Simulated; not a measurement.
# SiAs+ (triplet): PBE, BLYP, r2SCAN, B97M-V, PBE0, B3LYP, wB97M-V, B2PLYP over vertical gaps between states, def2-QZVPP

Aim: run SiAs+ (triplet) with these functionals over vertical gaps between states, and hold them against the top wave-function level at the same points.

Method: def2-QZVPP, all electrons in the functionals, frozen cores in the correlation of double hybrids and RPA; program: unnamed code, Gaussian basis.

The runs, in order: PBE, BLYP, r2SCAN, B97M-V, PBE0, B3LYP, wB97M-V, B2PLYP, at charge 1, triplet; charge 1, singlet; charge 1, quintet.

6 further runs of the same task are left out: 6 set aside as unsound or not needed.

## 1. The system

The geometry is a PBE0/def2-TZVP stationary point (not a proven minimum). No spin-orbit coupling is included. The filled d shell of As may be among the frozen orbitals whatever the setting's name suggests.

2 atoms, charge 1, spin multiplicity 3.

Atoms are counted from 1 here; the program's logs count them from 0.

Bond lengths: Si1–As2 2.324 Å.

No dispersion term is added; B97M-V, wB97M-V hold VV10 nonlocal correlation. B3LYP takes the VWN-RPA correlation.

The geometry shown and the zero of energy belong to the point charge 1, triplet. The yardstick, RCCSD(T), and other wave-function levels (R restricted, U unrestricted, valence and pair active spaces) come from earlier runs.

## 2. PBE, charge 1, triplet

Input file in.yaml:

```yaml
crystal:
  periodic: [false, false, false]
  atoms:
    - {symbol: Si, position_ang: [0.000000, 0.000000, 0.000000]}
    - {symbol: As, position_ang: [0.000000, 0.000000, 2.324200]}
basis:
  gaussian: {orbitals: "def2-QZVPP.json"}
total_charge: 1
magnetization: {spin_polarized: true, initial_magnetization: 2}
hamiltonian: {xc: {name: PBE}}
output: {orbitals: {seedname: orbitals}}
```

The run is started by

```console
$ dft run in.yaml --threads 1 --pin off --events-out ev --progress --plain --max-ram 2393MiB
```

Output:

```text
Functional definition: PBE
  name "PBE"
  cite "Perdew, Burke & Ernzerhof, Phys. Rev. Lett. 77, 3865 (1996) doi:10.1103/PhysRevLett.77.3865"
  parent pbe
  parameter kappa = 0.804
  parameter beta = 0.06672455060314922
  exchange = pbe_x(kappa = kappa, mu = beta*pi^2/3)
  correlation = pbe_c(beta = beta)
840 factors; their error is unknown
mean field evaluation 1: about -68695.8583 eV, gradient 1.4e1 eV
mean field evaluation 2: about -68693.9591 eV, gradient 2.1e1 eV
mean field evaluation 4: about -68697.1668 eV, gradient 2.1e0 eV
mean field evaluation 8: about -68697.1895 eV, gradient 4.8e-2 eV
mean field evaluation 16: about -68697.1849 eV, gradient 1.5e-5 eV
mean field evaluation 32: about -68696.4663 eV, gradient 6.3e0 eV
mean field -68697.18490081 eV, -2524.5749804804 hartree, gradient 1.5e-5 eV, S^2 2.004663; 4 other end points of the search recorded, 0 dependent functions left out
reference -68697.18493818 eV, -2524.5749818539 hartree; 24, 22 occupied and 135, 137 virtual orbitals, 840 factors
Total energy: -68697.18493818 eV, -2524.5749818539 hartree
```

Wall time 10 s (1 thread of Arm Neoverse V1, shared host); peak memory 0.29 GiB.

From the report: ⟨S²⟩ of the determinant 2.005 (pure triplet: 2.00).

## 3. PBE, charge 1, singlet

Changes to in.yaml since step 2:

```diff
@@ -8,3 +8,3 @@
 total_charge: 1
-magnetization: {spin_polarized: true, initial_magnetization: 2}
+magnetization: {spin_polarized: true, initial_magnetization: 0}
 hamiltonian: {xc: {name: PBE}}
```

Launched as before.

Output, shortened:

```text
Functional definition: PBE
  name "PBE"
  cite "Perdew, Burke & Ernzerhof, Phys. Rev. Lett. 77, 3865 (1996) doi:10.1103/PhysRevLett.77.3865"
  parent pbe
[...]
840 factors; their error is unknown
[...]
mean field -68696.94376657 eV, -2524.5661189607 hartree, gradient 1.3e-5 eV, S^2 1.005934; 17 other end points of the search recorded, 0 dependent functions left out
reference -68696.94380220 eV, -2524.5661202701 hartree; 23, 23 occupied and 136, 136 virtual orbitals, 840 factors
Total energy: -68696.94380220 eV, -2524.5661202701 hartree
```

Wall time 47 s (1 thread of Arm Neoverse V1, shared host); peak memory 0.35 GiB.

From the report: ⟨S²⟩ of the determinant 1.006 (pure singlet: 0.00). The determinant of PBE (⟨S²⟩ 1.01) is far from a pure spin state, so its energy mixes those of several spin states; that is harmless only where they are near-degenerate.

From charge 1, triplet: +23.3 kJ/mol.

## 4. PBE, charge 1, quintet

Changes to in.yaml since step 3:

```diff
@@ -8,3 +8,3 @@
 total_charge: 1
-magnetization: {spin_polarized: true, initial_magnetization: 0}
+magnetization: {spin_polarized: true, initial_magnetization: 4}
 hamiltonian: {xc: {name: PBE}}
```

Launched as before.

Output:

```text
Functional definition: PBE
  name "PBE"
  cite "Perdew, Burke & Ernzerhof, Phys. Rev. Lett. 77, 3865 (1996) doi:10.1103/PhysRevLett.77.3865"
  parent pbe
  parameter kappa = 0.804
  parameter beta = 0.06672455060314922
  exchange = pbe_x(kappa = kappa, mu = beta*pi^2/3)
  correlation = pbe_c(beta = beta)
840 factors; their error is unknown
mean field evaluation 1: about -68694.0563 eV, gradient 1.5e1 eV
mean field evaluation 2: about -68693.5469 eV, gradient 1.8e1 eV
mean field evaluation 4: about -68695.3096 eV, gradient 2.4e0 eV
mean field evaluation 8: about -68695.3468 eV, gradient 5.5e-2 eV
mean field evaluation 16: about -68695.3421 eV, gradient 3.1e-5 eV
mean field -68695.34213551 eV, -2524.5072601046 hartree, gradient 3.1e-5 eV, S^2 6.002533; 1 other end points of the search recorded, 0 dependent functions left out
reference -68695.34217740 eV, -2524.5072616441 hartree; 25, 21 occupied and 134, 138 virtual orbitals, 840 factors
Total energy: -68695.34217740 eV, -2524.5072616441 hartree
```

Wall time 6.5 s (1 thread of Arm Neoverse V1, shared host); peak memory 0.26 GiB.

From the report: ⟨S²⟩ of the determinant 6.003 (pure quintet: 6.00).

From charge 1, triplet: +177.8 kJ/mol.

## 5. BLYP, charge 1, triplet

Changes to in.yaml since step 4:

```diff
@@ -8,4 +8,3 @@
 total_charge: 1
-magnetization: {spin_polarized: true, initial_magnetization: 4}
-hamiltonian: {xc: {name: PBE}}
-output: {orbitals: {seedname: orbitals}}
+magnetization: {spin_polarized: true, initial_magnetization: 2}
+hamiltonian: {xc: {name: BLYP}}
```

Launched as before.

Output:

```text
Functional definition: BLYP
  name "BLYP"
  cite "Becke, Phys. Rev. A 38, 3098 (1988) doi:10.1103/PhysRevA.38.3098"
  cite "Lee, Yang & Parr, Phys. Rev. B 37, 785 (1988) doi:10.1103/PhysRevB.37.785"
  parameter beta = 0.0042
  parameter a = 0.04918
  parameter b = 0.132
  parameter c = 0.2533
  parameter d = 0.349
  exchange = b88_x(beta = beta)
  correlation = lyp_c(a = a, b = b, c = c, d = d)
840 factors; their error is unknown
mean field evaluation 1: about -68710.6103 eV, gradient 1.5e1 eV
mean field evaluation 2: about -68707.6512 eV, gradient 2.4e1 eV
mean field evaluation 4: about -68711.9269 eV, gradient 4.3e0 eV
mean field evaluation 8: about -68712.1073 eV, gradient 3.7e-2 eV
mean field evaluation 16: about -68712.1006 eV, gradient 2.5e-5 eV
mean field evaluation 32: about -68711.6891 eV, gradient 1.1e-2 eV
mean field -68712.10055915 eV, -2525.1231208141 hartree, gradient 8.0e-6 eV, S^2 2.002945; 5 other end points of the search recorded, 0 dependent functions left out
reference -68712.10081555 eV, -2525.1231302368 hartree; 24, 22 occupied and 135, 137 virtual orbitals, 840 factors
Total energy: -68712.10081555 eV, -2525.1231302368 hartree
```

It took 14 s on 1 thread of Arm Neoverse V1, shared host; peak memory 0.29 GiB.

From the report: ⟨S²⟩ of the determinant 2.003 (pure triplet: 2.00).

## 6. BLYP, charge 1, singlet

Changes to in.yaml since step 5:

```diff
@@ -8,3 +8,3 @@
 total_charge: 1
-magnetization: {spin_polarized: true, initial_magnetization: 2}
+magnetization: {spin_polarized: true, initial_magnetization: 0}
 hamiltonian: {xc: {name: BLYP}}
```

The command is unchanged.

Output, shortened:

```text
Functional definition: BLYP
  name "BLYP"
  cite "Becke, Phys. Rev. A 38, 3098 (1988) doi:10.1103/PhysRevA.38.3098"
  cite "Lee, Yang & Parr, Phys. Rev. B 37, 785 (1988) doi:10.1103/PhysRevB.37.785"
[...]
840 factors; their error is unknown
[...]
mean field -68711.92501910 eV, -2525.1166698365 hartree, gradient 5.1e-6 eV, S^2 1.004112; 12 other end points of the search recorded, 0 dependent functions left out
reference -68711.92527401 eV, -2525.1166792042 hartree; 23, 23 occupied and 136, 136 virtual orbitals, 840 factors
Total energy: -68711.92527401 eV, -2525.1166792042 hartree
```

It took 37 s on 1 thread of Arm Neoverse V1, shared host; peak memory 0.35 GiB.

From the report: ⟨S²⟩ of the determinant 1.004 (pure singlet: 0.00). The determinant of BLYP (⟨S²⟩ 1.00) is far from a pure spin state, so its energy mixes those of several spin states; that is harmless only where they are near-degenerate.

From charge 1, triplet: +16.9 kJ/mol.

## 7. BLYP, charge 1, quintet

Changes to in.yaml since step 6:

```diff
@@ -8,3 +8,3 @@
 total_charge: 1
-magnetization: {spin_polarized: true, initial_magnetization: 0}
+magnetization: {spin_polarized: true, initial_magnetization: 4}
 hamiltonian: {xc: {name: BLYP}}
```

Launched as before.

Output:

```text
Functional definition: BLYP
  name "BLYP"
  cite "Becke, Phys. Rev. A 38, 3098 (1988) doi:10.1103/PhysRevA.38.3098"
  cite "Lee, Yang & Parr, Phys. Rev. B 37, 785 (1988) doi:10.1103/PhysRevB.37.785"
  parameter beta = 0.0042
  parameter a = 0.04918
  parameter b = 0.132
  parameter c = 0.2533
  parameter d = 0.349
  exchange = b88_x(beta = beta)
  correlation = lyp_c(a = a, b = b, c = c, d = d)
840 factors; their error is unknown
mean field evaluation 1: about -68708.6876 eV, gradient 1.5e1 eV
mean field evaluation 2: about -68708.1184 eV, gradient 1.9e1 eV
mean field evaluation 4: about -68710.0361 eV, gradient 2.5e0 eV
mean field evaluation 8: about -68710.0738 eV, gradient 5.0e-2 eV
mean field evaluation 16: about -68710.0691 eV, gradient 1.5e-5 eV
mean field -68710.06912981 eV, -2525.0484671630 hartree, gradient 1.5e-5 eV, S^2 6.001908; 1 other end points of the search recorded, 0 dependent functions left out
reference -68710.06939000 eV, -2525.0484767248 hartree; 25, 21 occupied and 134, 138 virtual orbitals, 840 factors
Total energy: -68710.06939000 eV, -2525.0484767248 hartree
```

Run time: 7 s. Hardware: 1 thread of Arm Neoverse V1, shared host; peak memory 0.26 GiB.

From the report: ⟨S²⟩ of the determinant 6.002 (pure quintet: 6.00).

From charge 1, triplet: +196.0 kJ/mol.

## 8. r2SCAN, charge 1, triplet

Changes to in.yaml since step 7:

```diff
@@ -8,3 +8,3 @@
 total_charge: 1
-magnetization: {spin_polarized: true, initial_magnetization: 4}
-hamiltonian: {xc: {name: BLYP}}
+magnetization: {spin_polarized: true, initial_magnetization: 2}
+hamiltonian: {xc: {name: r2SCAN}}
```

The command is unchanged.

Output, shortened:

```text
Functional definition: r2SCAN
  name "r2SCAN"
  cite "Furness, Kaplan, Ning, Perdew & Sun, J. Phys. Chem. Lett. 11, 8208 (2020) doi:10.1021/acs.jpclett.0c02405"
  cite "Furness, Kaplan, Ning, Perdew & Sun, J. Phys. Chem. Lett. 11, 9248 (2020) doi:10.1021/acs.jpclett.0c03077"
  parent r2scan
[...]
840 factors; their error is unknown
[...]
mean field -68708.95389942 eV, -2525.0074832019 hartree, gradient 7.3e-6 eV, S^2 2.008687; 6 other end points of the search recorded, 0 dependent functions left out
reference -68708.95391475 eV, -2525.0074837653 hartree; 24, 22 occupied and 135, 137 virtual orbitals, 840 factors
Total energy: -68708.95391475 eV, -2525.0074837653 hartree
```

Wall time 52 s (1 thread of Arm Neoverse V1, shared host); peak memory 0.36 GiB.

From the report: ⟨S²⟩ of the determinant 2.009 (pure triplet: 2.00).

## 9. r2SCAN, charge 1, singlet

Changes to in.yaml since step 8:

```diff
@@ -8,3 +8,3 @@
 total_charge: 1
-magnetization: {spin_polarized: true, initial_magnetization: 2}
+magnetization: {spin_polarized: true, initial_magnetization: 0}
 hamiltonian: {xc: {name: r2SCAN}}
```

The command is unchanged.

Output, shortened:

```text
Functional definition: r2SCAN
  name "r2SCAN"
  cite "Furness, Kaplan, Ning, Perdew & Sun, J. Phys. Chem. Lett. 11, 8208 (2020) doi:10.1021/acs.jpclett.0c02405"
  cite "Furness, Kaplan, Ning, Perdew & Sun, J. Phys. Chem. Lett. 11, 9248 (2020) doi:10.1021/acs.jpclett.0c03077"
  parent r2scan
[...]
840 factors; their error is unknown
[...]
mean field -68708.77914689 eV, -2525.0010611651 hartree, gradient 1.0e-5 eV, S^2 1.013276; 14 other end points of the search recorded, 0 dependent functions left out
reference -68708.77916204 eV, -2525.0010617216 hartree; 23, 23 occupied and 136, 136 virtual orbitals, 840 factors
Total energy: -68708.77916204 eV, -2525.0010617216 hartree
```

It took 1.9 min on 1 thread of Arm Neoverse V1, shared host; peak memory 0.41 GiB.

From the report: ⟨S²⟩ of the determinant 1.013 (pure singlet: 0.00). The determinant of r2SCAN (⟨S²⟩ 1.01) is far from a pure spin state, so its energy mixes those of several spin states; that is harmless only where they are near-degenerate.

From charge 1, triplet: +16.9 kJ/mol.

## 10. r2SCAN, charge 1, quintet

Changes to in.yaml since step 9:

```diff
@@ -8,3 +8,3 @@
 total_charge: 1
-magnetization: {spin_polarized: true, initial_magnetization: 0}
+magnetization: {spin_polarized: true, initial_magnetization: 4}
 hamiltonian: {xc: {name: r2SCAN}}
```

Same command.

Output:

```text
Functional definition: r2SCAN
  name "r2SCAN"
  cite "Furness, Kaplan, Ning, Perdew & Sun, J. Phys. Chem. Lett. 11, 8208 (2020) doi:10.1021/acs.jpclett.0c02405"
  cite "Furness, Kaplan, Ning, Perdew & Sun, J. Phys. Chem. Lett. 11, 9248 (2020) doi:10.1021/acs.jpclett.0c03077"
  parent r2scan
  parameter k0 = 0.174
  parameter k1 = 0.065
  parameter a1 = 4.9479
  exchange = r2scan_x(k0 = k0, k1 = k1, a1 = a1)
  correlation = r2scan_c
840 factors; their error is unknown
mean field evaluation 1: about -68706.1536 eV, gradient 1.4e1 eV
mean field evaluation 2: about -68705.9067 eV, gradient 1.7e1 eV
mean field evaluation 4: about -68707.2276 eV, gradient 1.9e0 eV
mean field evaluation 8: about -68707.2502 eV, gradient 7.0e-2 eV
mean field evaluation 16: about -68707.2456 eV, gradient 5.5e-5 eV
mean field -68707.24559735 eV, -2524.9447042590 hartree, gradient 5.5e-5 eV, S^2 6.006255; 1 other end points of the search recorded, 0 dependent functions left out
reference -68707.24561410 eV, -2524.9447048744 hartree; 25, 21 occupied and 134, 138 virtual orbitals, 840 factors
Total energy: -68707.24561410 eV, -2524.9447048744 hartree
```

Wall time 14 s (1 thread of Arm Neoverse V1, shared host); peak memory 0.3 GiB.

From the report: ⟨S²⟩ of the determinant 6.006 (pure quintet: 6.00).

From charge 1, triplet: +164.8 kJ/mol.

## 11. B97M-V, charge 1, triplet

Changes to in.yaml since step 10:

```diff
@@ -8,3 +8,3 @@
 total_charge: 1
-magnetization: {spin_polarized: true, initial_magnetization: 4}
-hamiltonian: {xc: {name: r2SCAN}}
+magnetization: {spin_polarized: true, initial_magnetization: 2}
+hamiltonian: {xc: {name: B97M-V}}
```

The command is unchanged.

Output, shortened:

```text
Functional definition: B97M-V
  name "B97M-V"
  cite "Mardirossian & Head-Gordon, J. Chem. Phys. 142, 074111 (2015) doi:10.1063/1.4907719"
  cite "Becke, J. Chem. Phys. 107, 8554 (1997) doi:10.1063/1.475007"
  cite "Vydrov & Van Voorhis, J. Chem. Phys. 133, 244103 (2010) doi:10.1063/1.3521275"
  # Of w^i u^j: cxij and so on, Table III.
[...]
  gx(w, u) = cx00 + cx01*u + cx02*u^2 + (cx10 + cx11*u)*w
  gss(w, u) = css00 + css02*u^2 + css10*w + (css32*w^3 + css42*w^4)*u^2
  gos(w, u) = cos00 + cos01*u + cos03*u^3 + cos10*w + cos32*w^3*u^2
[...]
      + integral(e_c_pw_mod_opposite_spin*gos(b97_w_opposite, b97_u_opposite)) + vv10(b, c)
840 factors; their error is unknown
[...]
mean field -68696.70307430 eV, -2524.5572736828 hartree, gradient 1.3e-5 eV, S^2 2.006779; 5 other end points of the search recorded, 0 dependent functions left out
reference -68696.70312820 eV, -2524.5572756635 hartree; 24, 22 occupied and 135, 137 virtual orbitals, 840 factors
Total energy: -68696.70312820 eV, -2524.5572756635 hartree
```

It took 38 s on 1 thread of Arm Neoverse V1, shared host; peak memory 0.39 GiB.

From the report: ⟨S²⟩ of the determinant 2.007 (pure triplet: 2.00).

## 12. B97M-V, charge 1, singlet

Changes to in.yaml since step 11:

```diff
@@ -8,3 +8,3 @@
 total_charge: 1
-magnetization: {spin_polarized: true, initial_magnetization: 2}
+magnetization: {spin_polarized: true, initial_magnetization: 0}
 hamiltonian: {xc: {name: B97M-V}}
```

Same command.

Output, shortened:

```text
Functional definition: B97M-V
  name "B97M-V"
  cite "Mardirossian & Head-Gordon, J. Chem. Phys. 142, 074111 (2015) doi:10.1063/1.4907719"
  cite "Becke, J. Chem. Phys. 107, 8554 (1997) doi:10.1063/1.475007"
  cite "Vydrov & Van Voorhis, J. Chem. Phys. 133, 244103 (2010) doi:10.1063/1.3521275"
  # Of w^i u^j: cxij and so on, Table III.
[...]
  gx(w, u) = cx00 + cx01*u + cx02*u^2 + (cx10 + cx11*u)*w
  gss(w, u) = css00 + css02*u^2 + css10*w + (css32*w^3 + css42*w^4)*u^2
  gos(w, u) = cos00 + cos01*u + cos03*u^3 + cos10*w + cos32*w^3*u^2
[...]
      + integral(e_c_pw_mod_opposite_spin*gos(b97_w_opposite, b97_u_opposite)) + vv10(b, c)
840 factors; their error is unknown
[...]
mean field -68696.44607160 eV, -2524.5478290077 hartree, gradient 2.5e-5 eV, S^2 1.008416; 12 other end points of the search recorded, 0 dependent functions left out
reference -68696.44612355 eV, -2524.5478309167 hartree; 23, 23 occupied and 136, 136 virtual orbitals, 840 factors
Total energy: -68696.44612355 eV, -2524.5478309167 hartree
```

Run time: 2.5 min. Hardware: 1 thread of Arm Neoverse V1, shared host; peak memory 0.47 GiB.

From the report: ⟨S²⟩ of the determinant 1.008 (pure singlet: 0.00). The determinant of B97M-V (⟨S²⟩ 1.01) is far from a pure spin state, so its energy mixes those of several spin states; that is harmless only where they are near-degenerate.

From charge 1, triplet: +24.8 kJ/mol.

## 13. B97M-V, charge 1, quintet

Changes to in.yaml since step 12:

```diff
@@ -8,3 +8,3 @@
 total_charge: 1
-magnetization: {spin_polarized: true, initial_magnetization: 0}
+magnetization: {spin_polarized: true, initial_magnetization: 4}
 hamiltonian: {xc: {name: B97M-V}}
```

The command is unchanged.

Output, shortened:

```text
Functional definition: B97M-V
  name "B97M-V"
  cite "Mardirossian & Head-Gordon, J. Chem. Phys. 142, 074111 (2015) doi:10.1063/1.4907719"
  cite "Becke, J. Chem. Phys. 107, 8554 (1997) doi:10.1063/1.475007"
  cite "Vydrov & Van Voorhis, J. Chem. Phys. 133, 244103 (2010) doi:10.1063/1.3521275"
  # Of w^i u^j: cxij and so on, Table III.
[...]
  gx(w, u) = cx00 + cx01*u + cx02*u^2 + (cx10 + cx11*u)*w
  gss(w, u) = css00 + css02*u^2 + css10*w + (css32*w^3 + css42*w^4)*u^2
  gos(w, u) = cos00 + cos01*u + cos03*u^3 + cos10*w + cos32*w^3*u^2
[...]
      + integral(e_c_pw_mod_opposite_spin*gos(b97_w_opposite, b97_u_opposite)) + vv10(b, c)
840 factors; their error is unknown
[...]
mean field -68694.81393586 eV, -2524.4878491255 hartree, gradient 4.1e-5 eV, S^2 6.003715; 3 other end points of the search recorded, 0 dependent functions left out
reference -68694.81399464 eV, -2524.4878512858 hartree; 25, 21 occupied and 134, 138 virtual orbitals, 840 factors
Total energy: -68694.81399464 eV, -2524.4878512858 hartree
```

It took 23 s on 1 thread of Arm Neoverse V1, shared host; peak memory 0.35 GiB.

From the report: ⟨S²⟩ of the determinant 6.004 (pure quintet: 6.00).

From charge 1, triplet: +182.3 kJ/mol.

## 14. PBE0, charge 1, triplet

Changes to in.yaml since step 13:

```diff
@@ -8,3 +8,4 @@
 total_charge: 1
-magnetization: {spin_polarized: true, initial_magnetization: 4}
-hamiltonian: {xc: {name: B97M-V}}
+magnetization: {spin_polarized: true, initial_magnetization: 2}
+hamiltonian: {xc: {name: PBE0}}
+output: {orbitals: {seedname: orbitals}}
```

Same command.

Output:

```text
Functional definition: PBE0
  name "PBE0"
  cite "Adamo & Barone, J. Chem. Phys. 110, 6158 (1999) doi:10.1063/1.478522"
  cite "Perdew, Burke & Ernzerhof, Phys. Rev. Lett. 77, 3865 (1996) doi:10.1103/PhysRevLett.77.3865"
  parent pbe
  parameter a = 0.25
  parameter kappa = 0.804
  parameter beta = 0.06672455060314922
  exchange = (1 - a)*pbe_x(kappa = kappa, mu = beta*pi^2/3) + a*exact_x
  correlation = pbe_c(beta = beta)
929 factors; their error is unknown
mean field evaluation 1: about -68696.3225 eV, gradient 1.8e1 eV
mean field evaluation 2: about -68684.1924 eV, gradient 4.2e1 eV
mean field evaluation 4: about -68698.6153 eV, gradient 2.5e0 eV
mean field evaluation 8: about -68698.6647 eV, gradient 1.4e-1 eV
mean field evaluation 16: about -68698.8155 eV, gradient 4.0e-3 eV
mean field evaluation 32: about -68699.3831 eV, gradient 3.6e-4 eV
mean field -68699.38311084 eV, -2524.6557632090 hartree, gradient 1.9e-5 eV, S^2 2.005775; 4 other end points of the search recorded, 0 dependent functions left out
reference -68699.38313901 eV, -2524.6557642442 hartree; 24, 22 occupied and 135, 137 virtual orbitals, 929 factors
Total energy: -68699.38313901 eV, -2524.6557642442 hartree
```

Wall time 26 s (1 thread of Arm Neoverse V1, shared host); peak memory 0.37 GiB.

From the report: ⟨S²⟩ of the determinant 2.006 (pure triplet: 2.00).

## 15. PBE0, charge 1, singlet

Changes to in.yaml since step 14:

```diff
@@ -8,3 +8,3 @@
 total_charge: 1
-magnetization: {spin_polarized: true, initial_magnetization: 2}
+magnetization: {spin_polarized: true, initial_magnetization: 0}
 hamiltonian: {xc: {name: PBE0}}
```

Launched as before.

Output, shortened:

```text
Functional definition: PBE0
  name "PBE0"
  cite "Adamo & Barone, J. Chem. Phys. 110, 6158 (1999) doi:10.1063/1.478522"
  cite "Perdew, Burke & Ernzerhof, Phys. Rev. Lett. 77, 3865 (1996) doi:10.1103/PhysRevLett.77.3865"
  parent pbe
[...]
929 factors; their error is unknown
[...]
mean field -68699.12650834 eV, -2524.6463332412 hartree, gradient 1.5e-5 eV, S^2 1.007899; 13 other end points of the search recorded, 0 dependent functions left out
reference -68699.12653520 eV, -2524.6463342282 hartree; 23, 23 occupied and 136, 136 virtual orbitals, 929 factors
Total energy: -68699.12653520 eV, -2524.6463342282 hartree
```

Wall time 71 s (1 thread of Arm Neoverse V1, shared host); peak memory 0.5 GiB.

From the report: ⟨S²⟩ of the determinant 1.008 (pure singlet: 0.00). The determinant of PBE0 (⟨S²⟩ 1.01) is far from a pure spin state, so its energy mixes those of several spin states; that is harmless only where they are near-degenerate.

From charge 1, triplet: +24.8 kJ/mol.

(Part 1 of 2 ends here.)
